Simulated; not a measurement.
# WSe2: stress in a strained cell

Aim: deform WSe2 (zz strain of +1 %) and compute stress, forces and field gradients with LAPW, PAW and all-electron datasets made for the crystal.

Method: DFT PBEsol, scalar-relativistic.

## (1) The starting structure

Symmetry: P6_3/mmc, No. 194, hexagonal system. Conventional cell: a = 3.290 Å, b = 3.290 Å, c = 12.970 Å, α = 90.00°, β = 90.00°, γ = 120.00°. Around W (site symmetry -6m2) lie 6 Se at 2.53 Å. Se (site symmetry 3m) is surrounded by 3 W at 2.53 Å.

As a file:

```cif
data_structure
_symmetry_space_group_name_H-M 'P 1'
_symmetry_Int_Tables_number 1
_cell_length_a 3.2900
_cell_length_b 3.2900
_cell_length_c 12.9700
_cell_angle_alpha 90.000
_cell_angle_beta 90.000
_cell_angle_gamma 120.000
_cell_volume 121.58
loop_
_atom_site_label
_atom_site_type_symbol
_atom_site_fract_x
_atom_site_fract_y
_atom_site_fract_z
_atom_site_occupancy
W1 W 0.33333 0.66667 0.25000 1
W2 W 0.66667 0.33333 0.75000 1
Se1 Se 0.33333 0.66667 0.62100 1
Se2 Se 0.66667 0.33333 0.12100 1
Se3 Se 0.33333 0.66667 0.87900 1
Se4 Se 0.66667 0.33333 0.37900 1
```

Atoms are numbered in the order of the input: W1, W2, Se3, Se4, Se5, Se6.

## (2) After the deformation

Space group P6_3/mmc before, P6_3/mmc after.

## (3) All-electron LAPW

input.yaml reads:

```yaml
crystal:
  lattice:
    - [3.2899984505, 0.0, 0.0]
    - [-1.6449992252, 2.8492222365, 0.0]
    - [0.0, 0.0, 13.0997]
  atoms:
    - { symbol: W, position: [0.3333333333, 0.6666666667, 0.25] }
    - { symbol: W, position: [0.6666666667, 0.3333333333, 0.75] }
    - { symbol: Se, position: [0.3333333333, 0.6666666667, 0.621] }
    - { symbol: Se, position: [0.6666666667, 0.3333333333, 0.121] }
    - { symbol: Se, position: [0.3333333333, 0.6666666667, 0.879] }
    - { symbol: Se, position: [0.6666666667, 0.3333333333, 0.379] }
kpoints:
  mp_grid: { grid: [11, 11, 3] }
  band_path:
    path:
      - [0.0, 0.0, 0.0]
      - [0.5, 0.0, 0.0]
      - [0.3333333333, 0.3333333333, 0.0]
      - [0.0, 0.0, 0.0]
      - [0.0, 0.0, 0.5]
      - [0.5, 0.0, 0.5]
      - [0.3333333333, 0.3333333333, 0.5]
      - [0.0, 0.0, 0.5]
      - [0.5, 0.0, 0.5]
    npoints: 5
scf:
  occupations: { method: fermi_dirac, width: 0.08 }
hamiltonian:
  xc: pbesol
  pseudopotentials: { kind: all_electron, lapw: { basis_error: 0.0005 } }
output:
  forces: true
  stress: true
  eigenvalues: true
```

Command:

```console
$ dft run input.yaml --threads 2 --pin off --max-ram 8192MiB --backend cpu --events-out ev --progress --plain --runs-dir out
```

Log, shortened:

```text
LAPW: plane waves up to 9.364 Å⁻¹, error target 5.0e-4 eV per atom; small_component_spin mean_spin; Se in spheres of 1.212 Å, 24 of its electrons in bands, Dirac shells []; W in spheres of 1.330 Å, 44 of its electrons in bands, Dirac shells []
[...]
Pseudopotentials: kind: all_electron
Pseudopotential: W, LAPW, valence charge 44, Koelling and Harmon's equation, gaussian nucleus
Pseudopotential: Se, LAPW, valence charge 24, Koelling and Harmon's equation, gaussian nucleus
Functional definition: PBEsol
[...]
Crystal: 6 atoms, lattice volume = 122.796 Å³
Basis set: ecut = 334.06869894543865 eV, 1683 PW (Γ), exchange–correlation at level 2
Bands: 111, of which v1, the nominal top of the filled ones, is band 92 counted from 1 (91 counted from 0)
Symmetry: 24 space group operations
Space group: P63/mmc (ITA 194), of the structure as read, at distance tolerance 5.0e-5 Å
k-points: 32 of 363
[...]
SCF iter   1: F=—  HF=-1142475.346151 eV  |F-HF|=—  |Δ(HF+E_count)|=         —  Δρ=2.66e-2  dr2=1.63e0  ethr=8.87e-4  ⟨swp⟩=2.1  Hψ=21792  notcnv=0
[...]
the basis was enlarged: its passes take 847.5 KiB over the memory plan, 2 of 2 planned eigensolver slots
[...]
SCF iter  10: F=-1142474.762176 eV  HF=-1142474.762176 eV  |F-HF|=4.49e-8  |Δ(HF+E_count)|=   1.37e-7  Δρ=4.08e-6  dr2=2.54e-8  ethr=4.03e-10  ⟨swp⟩=3.0  Hψ=10590  notcnv=0
[...]
NSCF: frozen V_eff on 41 k-points
SCF converged after 10 iterations
Free energy (F): -1142474.762176 eV
[...]
E sigma→0 (E₀):  -1142474.762121 eV
Entropy (-TS):   -0.000111 eV (-0.019 meV/atom)
Fermi energy:    15.169059 eV
[...]
--- Forces (eV/Å), atoms counted from 1 ---
  atom   1  W      0.00000000     0.00000000     0.00000000
  atom   2  W     -0.00000000    -0.00000000    -0.00000000
  atom   3  Se     0.00000000     0.00000000     0.39811523
  atom   4  Se     0.00000000    -0.00000000     0.39811523
  atom   5  Se     0.00000000     0.00000000    -0.39811523
  atom   6  Se    -0.00000000    -0.00000000    -0.39811523
[...]
--- Stress (GPa, compression-positive) ---
       -2.478572       0.000000      -0.000000
        0.000000      -2.478572      -0.000000
       -0.000000      -0.000000      -3.157427
  P = ⅓ Tr σ = -2.7049 GPa (-27.049 kbar)
--- Band table (eV; the first three rows and the last of 32) ---
[...]
```

It took 79 s on 2 threads of Intel Xeon Platinum 8488C (Sapphire Rapids), shared host; peak memory 1.1 GiB.

In short: pressure -2.70 GPa; gap 0.95 eV; largest force 0.398 eV/Å.

## (4) PAW with frozen cores

input.yaml: that of step 3 with these lines changed.

```diff
@@ -14,14 +14,2 @@
   mp_grid: { grid: [11, 11, 3] }
-  band_path:
-    path:
-      - [0.0, 0.0, 0.0]
-      - [0.5, 0.0, 0.0]
-      - [0.3333333333, 0.3333333333, 0.0]
-      - [0.0, 0.0, 0.0]
-      - [0.0, 0.0, 0.5]
-      - [0.5, 0.0, 0.5]
-      - [0.3333333333, 0.3333333333, 0.5]
-      - [0.0, 0.0, 0.5]
-      - [0.5, 0.0, 0.5]
-    npoints: 5
 scf:
@@ -30,3 +18,3 @@
   xc: pbesol
-  pseudopotentials: { kind: all_electron, lapw: { basis_error: 0.0005 } }
+  pseudopotentials: { kind: paw }
 output:
@@ -35 +23,2 @@
   eigenvalues: true
+  efg: { contact_densities: true }
```

Command:

```console
$ dft run input.yaml --threads 2 --pin off --max-ram 8192MiB --backend cpu --events-out ev --progress --plain --runs-dir out
```

Log:

```text
W: output.efg is read without spin–orbit coupling, which moves field gradients at and beside such atoms by some per cent and up to a factor of two; PAW files take it under magnetization.noncollinear and magnetization.spin_orbit
Engine: dft
Pseudopotentials: kind: paw
Pseudopotential: W, paw, valence charge 14, recommended cutoff 420 eV (normal)
Pseudopotential: Se, paw, valence charge 16, recommended cutoff 420 eV (normal)
[... 1 set-up line as earlier in the session ...]
  exchange = pbesol_x
  correlation = pbesol_c
Crystal: 6 atoms, lattice volume = 122.796 Å³
Basis set: ecut = 420 eV, 2431 PW (Γ), exchange–correlation on 48×48×180 points (8 copies of the dense FFT grid, shifted against one another)
Bands: 56, of which v1, the nominal top of the filled ones, is band 46 counted from 1 (45 counted from 0)
[... 2 set-up lines as earlier in the session ...]
k-points: 32 of 363
Non-local potential: W, projectors of the file, l = 0: 3, l = 1: 2, l = 2: 2, l = 3: 1
Non-local potential: Se, projectors of the file, l = 0: 2, l = 1: 2, l = 2: 3, l = 3: 1
PAW form: soft (Blöchl's): semilocal exchange-correlation on the pseudo side does not see the compensation charge
PAW frozen core: W, regenerated for the run's functional, and the local potential with it (the file was generated under x = pbe(κ = 0.804, μ = 0.2195149727645171), c = pbe(β = 0.06672455060314922))
PAW frozen core: Se, regenerated for the run's functional, and the local potential with it (the file was generated under x = pbe(κ = 0.804, μ = 0.2195149727645171), c = pbe(β = 0.06672455060314922))
PAW one-centre angular grid: W, 590 points (default); XC on 64 Gauss nodes
PAW one-centre angular grid: Se, 590 points (default); XC on 64 Gauss nodes
Initial density: superposition of atomic densities (neutral atoms: chi_scale 0, normalization atom), corrected by the library's trained network
Initial wavefunctions: pseudopotential atomic-orbital guess
Functional: x = pbesol(κ = 0.804, μ = 0.12345679012345678), c = pbesol(β = 0.046)
SCF iter   1: F=—  HF=-42213.503386 eV  |F-HF|=—  |Δ(HF+E_count)|=         —  Δρ=4.84e-3  dr2=1.67e-2  ethr=1.77e-3  ⟨swp⟩=6.0  Hψ=6463  notcnv=0
preconditioner: auto → Resta (q_TF=auto, 2.600 Å⁻¹)  ε∞=6.1  [insulator: Δε(μ)=0.945 eV  Ē_g=8.889 eV  σ=0.080 eV  W_gap=0.99  n_scr=40 (ndim 8)  ℏωp=20.1 eV  f_vac=0.045  D(μ)=0.00/eV (n_scr^D=0)  ε∞_Penn≈6.1]
SCF iter   2: F=—  HF=-42213.506566 eV  |F-HF|=—  |Δ(HF+E_count)|=   3.18e-3  Δρ=2.68e-3  dr2=3.14e-3  ethr=1.82e-5  ⟨swp⟩=2.7  Hψ=3381  notcnv=0
SCF iter   3: F=—  HF=-42213.508336 eV  |F-HF|=—  |Δ(HF+E_count)|=   1.77e-3  Δρ=1.37e-3  dr2=8.69e-4  ethr=3.42e-6  ⟨swp⟩=2.0  Hψ=1962  notcnv=0
SCF iter   4: F=—  HF=-42213.509061 eV  |F-HF|=—  |Δ(HF+E_count)|=   7.25e-4  Δρ=1.13e-4  dr2=4.01e-5  ethr=9.45e-7  ⟨swp⟩=2.0  Hψ=2326  notcnv=0
SCF iter   5: F=—  HF=-42213.509062 eV  |F-HF|=—  |Δ(HF+E_count)|=   1.44e-6  Δρ=5.08e-5  dr2=5.70e-6  ethr=4.36e-8  ⟨swp⟩=2.0  Hψ=2201  notcnv=0
SCF iter   6: F=—  HF=-42213.509066 eV  |F-HF|=—  |Δ(HF+E_count)|=   4.07e-6  Δρ=1.46e-5  dr2=3.35e-7  ethr=6.19e-9  ⟨swp⟩=2.0  Hψ=3157  notcnv=0
SCF iter   7: F=-42213.509067 eV  HF=-42213.509067 eV  |F-HF|=2.66e-9  |Δ(HF+E_count)|=   2.97e-7  Δρ=3.90e-6  dr2=2.60e-8  ethr=1.09e-10  ⟨swp⟩=8.7  Hψ=7131  notcnv=0
SCF 1 converged in 7 iterations: F = -42213.509067 eV  dr2 = 2.60e-8
SCF converged after 7 iterations
Free energy (F): -42213.509067 eV
Harris-Foulkes:  -42213.509067 eV  (|F-HF|=2.66e-9)
Internal energy: -42213.508955 eV  (E = F + TS)
E sigma→0 (E₀):  -42213.509011 eV
Entropy (-TS):   -0.000112 eV (-0.019 meV/atom)
Fermi energy:    13.007617 eV
--- Per-component energies (eV) ---
  E_band       = -1711.685540
  E_kinetic    = 1376.709882
  E_local      = -11512.161210  (includes V_loc(G=0)·N_el)
  E_nonlocal   = -2361.887147
  E_hartree    = 5521.235405
  E_xc         = -944.927049
  E_vxc        = -871.237788  (∫ρ·V_xc dr)
  E_paw        = -24344.761487  (= ΣΔE_a)
  E_vpaw       = 614.424726  (= ΣTr[D̂ρ^β])
  E_aug_tail   = -0.002533  (compensation charges beyond the density's cutoff)
  E_ewald      = -9952.192203
  E_core_change = 4.477386  (= ΣΔE_core)
  E_smearing   = -0.000112  (= −TS)
  E_closure    = 0.000000  (closes the sum)
  Σ components = -42213.509067   (vs F -42213.509067, Δ=0.00e0)
--- Forces (eV/Å), atoms counted from 1 ---
  atom   1  W      0.00000000     0.00000000    -0.00000000
  atom   2  W     -0.00000000    -0.00000000     0.00000000
  atom   3  Se     0.00000000     0.00000000     0.40257023
  atom   4  Se    -0.00000000    -0.00000000     0.40257023
  atom   5  Se     0.00000000     0.00000000    -0.40257023
  atom   6  Se    -0.00000000    -0.00000000    -0.40257023
  max |Σ_I F_I| component: 5.55e-17 eV/Å
--- Stress (GPa, compression-positive) ---
       -2.524921       0.000000       0.000000
        0.000000      -2.524921      -0.000000
        0.000000      -0.000000      -3.198292
  P = ⅓ Tr σ = -2.7494 GPa (-27.494 kbar)
--- PAW observables at the nuclei: V_zz in 10²¹ V/m², potentials from the cell's mean, atoms counted from 1 ---
  atom   1  W  V_zz =   -15.876229   η = 0.0000   by run symmetry: allowed
            electrostatic potential = -14806.847034 V   contact ρ = 8810839.914283 e/Å³
  atom   2  W  V_zz =   -15.876229   η = 0.0000   by run symmetry: allowed
            electrostatic potential = -14806.847034 V   contact ρ = 8810839.914283 e/Å³
  atom   3  Se V_zz =    -7.051320   η = 0.0000   by run symmetry: allowed
            electrostatic potential = -4715.284634 V   contact ρ = 262403.026408 e/Å³
  atom   4  Se V_zz =    -7.051320   η = 0.0000   by run symmetry: allowed
            electrostatic potential = -4715.284634 V   contact ρ = 262403.026408 e/Å³
  atom   5  Se V_zz =    -7.051320   η = 0.0000   by run symmetry: allowed
            electrostatic potential = -4715.284634 V   contact ρ = 262403.026408 e/Å³
  atom   6  Se V_zz =    -7.051320   η = 0.0000   by run symmetry: allowed
            electrostatic potential = -4715.284634 V   contact ρ = 262403.026408 e/Å³
--- Band table (eV; the first three rows and the last of 32) ---
  k-point 0: bands = ["-61.5988", "-61.5988", "-35.2267", "-35.2267", "-35.2266", "-35.2266", "-35.2261", "-35.2261", "-35.2261", "-35.2261", "-35.1998", "-35.1998", "-35.1995", "-35.1995", "-35.1987", "-35.1987", "-35.1985", "-35.1985", "-35.1888", "-35.1885", "-35.1869", "-35.1866", "-25.8775", "-25.8775", "-25.7368", "-25.7368", "-25.7368", "-25.7368", "-2.5864", "-2.3444", "-1.4514", "-1.0515", "5.5354", "6.6052", "8.9816", "10.0517", "10.0517", "10.0677", "10.0677", "11.1550", "11.1550", "11.2062", "11.2062", "11.4693", "11.4904", "12.5661", "15.2702", "15.2702", "15.3201", "15.3201", "15.3448", "15.3448", "15.5402", "15.5402", "17.0174", "17.7578"]
  k-point 1: bands = ["-61.5988", "-61.5988", "-35.2267", "-35.2267", "-35.2266", "-35.2266", "-35.2261", "-35.2261", "-35.2261", "-35.2261", "-35.1997", "-35.1997", "-35.1996", "-35.1996", "-35.1987", "-35.1987", "-35.1985", "-35.1985", "-35.1887", "-35.1886", "-35.1868", "-35.1867", "-25.8775", "-25.8775", "-25.7368", "-25.7368", "-25.7368", "-25.7368", "-2.5377", "-2.4201", "-1.3380", "-1.1415", "5.7454", "6.2564", "9.5015", "10.0556", "10.0556", "10.0636", "10.0636", "10.5113", "11.1678", "11.1678", "11.1934", "11.1934", "12.1472", "12.4752", "15.2712", "15.2712", "15.2845", "15.2845", "15.4165", "15.4165", "15.5026", "15.5026", "17.2217", "17.5928"]
  k-point 2: bands = ["-61.5980", "-61.5980", "-35.2266", "-35.2266", "-35.2263", "-35.2263", "-35.2262", "-35.2262", "-35.2258", "-35.2258", "-35.1998", "-35.1998", "-35.1996", "-35.1996", "-35.1989", "-35.1988", "-35.1987", "-35.1985", "-35.1886", "-35.1884", "-35.1867", "-35.1865", "-25.8737", "-25.8737", "-25.7555", "-25.7555", "-25.7411", "-25.7411", "-2.4617", "-2.2207", "-1.3810", "-0.9928", "5.6973", "6.7658", "8.8755", "9.6678", "9.6972", "10.1682", "10.1924", "10.5582", "10.9409", "10.9997", "11.1112", "11.5035", "11.7305", "12.3780", "14.9117", "15.0232", "15.0896", "15.1266", "15.1697", "15.3970", "15.4529", "15.5552", "17.7366", "18.3608"]
  k-point 31: bands = ["-61.5873", "-61.5873", "-35.2252", "-35.2251", "-35.2242", "-35.2242", "-35.2233", "-35.2232", "-35.2232", "-35.2232", "-35.2015", "-35.2014", "-35.2007", "-35.2007", "-35.1998", "-35.1997", "-35.1997", "-35.1996", "-35.1865", "-35.1865", "-35.1843", "-35.1843", "-25.9226", "-25.9226", "-25.8710", "-25.8710", "-25.8239", "-25.8239", "-0.1976", "-0.1790", "-0.0920", "-0.0742", "6.8130", "6.8608", "6.9347", "7.0129", "8.1054", "8.1179", "8.4344", "8.5117", "9.0803", "9.1688", "9.9209", "10.0458", "12.1550", "12.2788", "14.1162", "14.1257", "14.7685", "15.3042", "15.6141", "15.7211", "16.8319", "17.0769", "18.2012", "18.4252"]
```

It took 5.6 s on 2 threads of Intel Xeon Platinum 8488C (Sapphire Rapids), shared host; peak memory 0.58 GiB.

Read from it: pressure -2.75 GPa; gap on the k mesh 0.95 eV (an odd mesh misses the zone boundary); largest force 0.403 eV/Å; Vzz W1 -15.88 (η = 0.00), Se3 -7.05 (η = 0.00) (10²¹ V/m²).

[end of part 1 of 2]
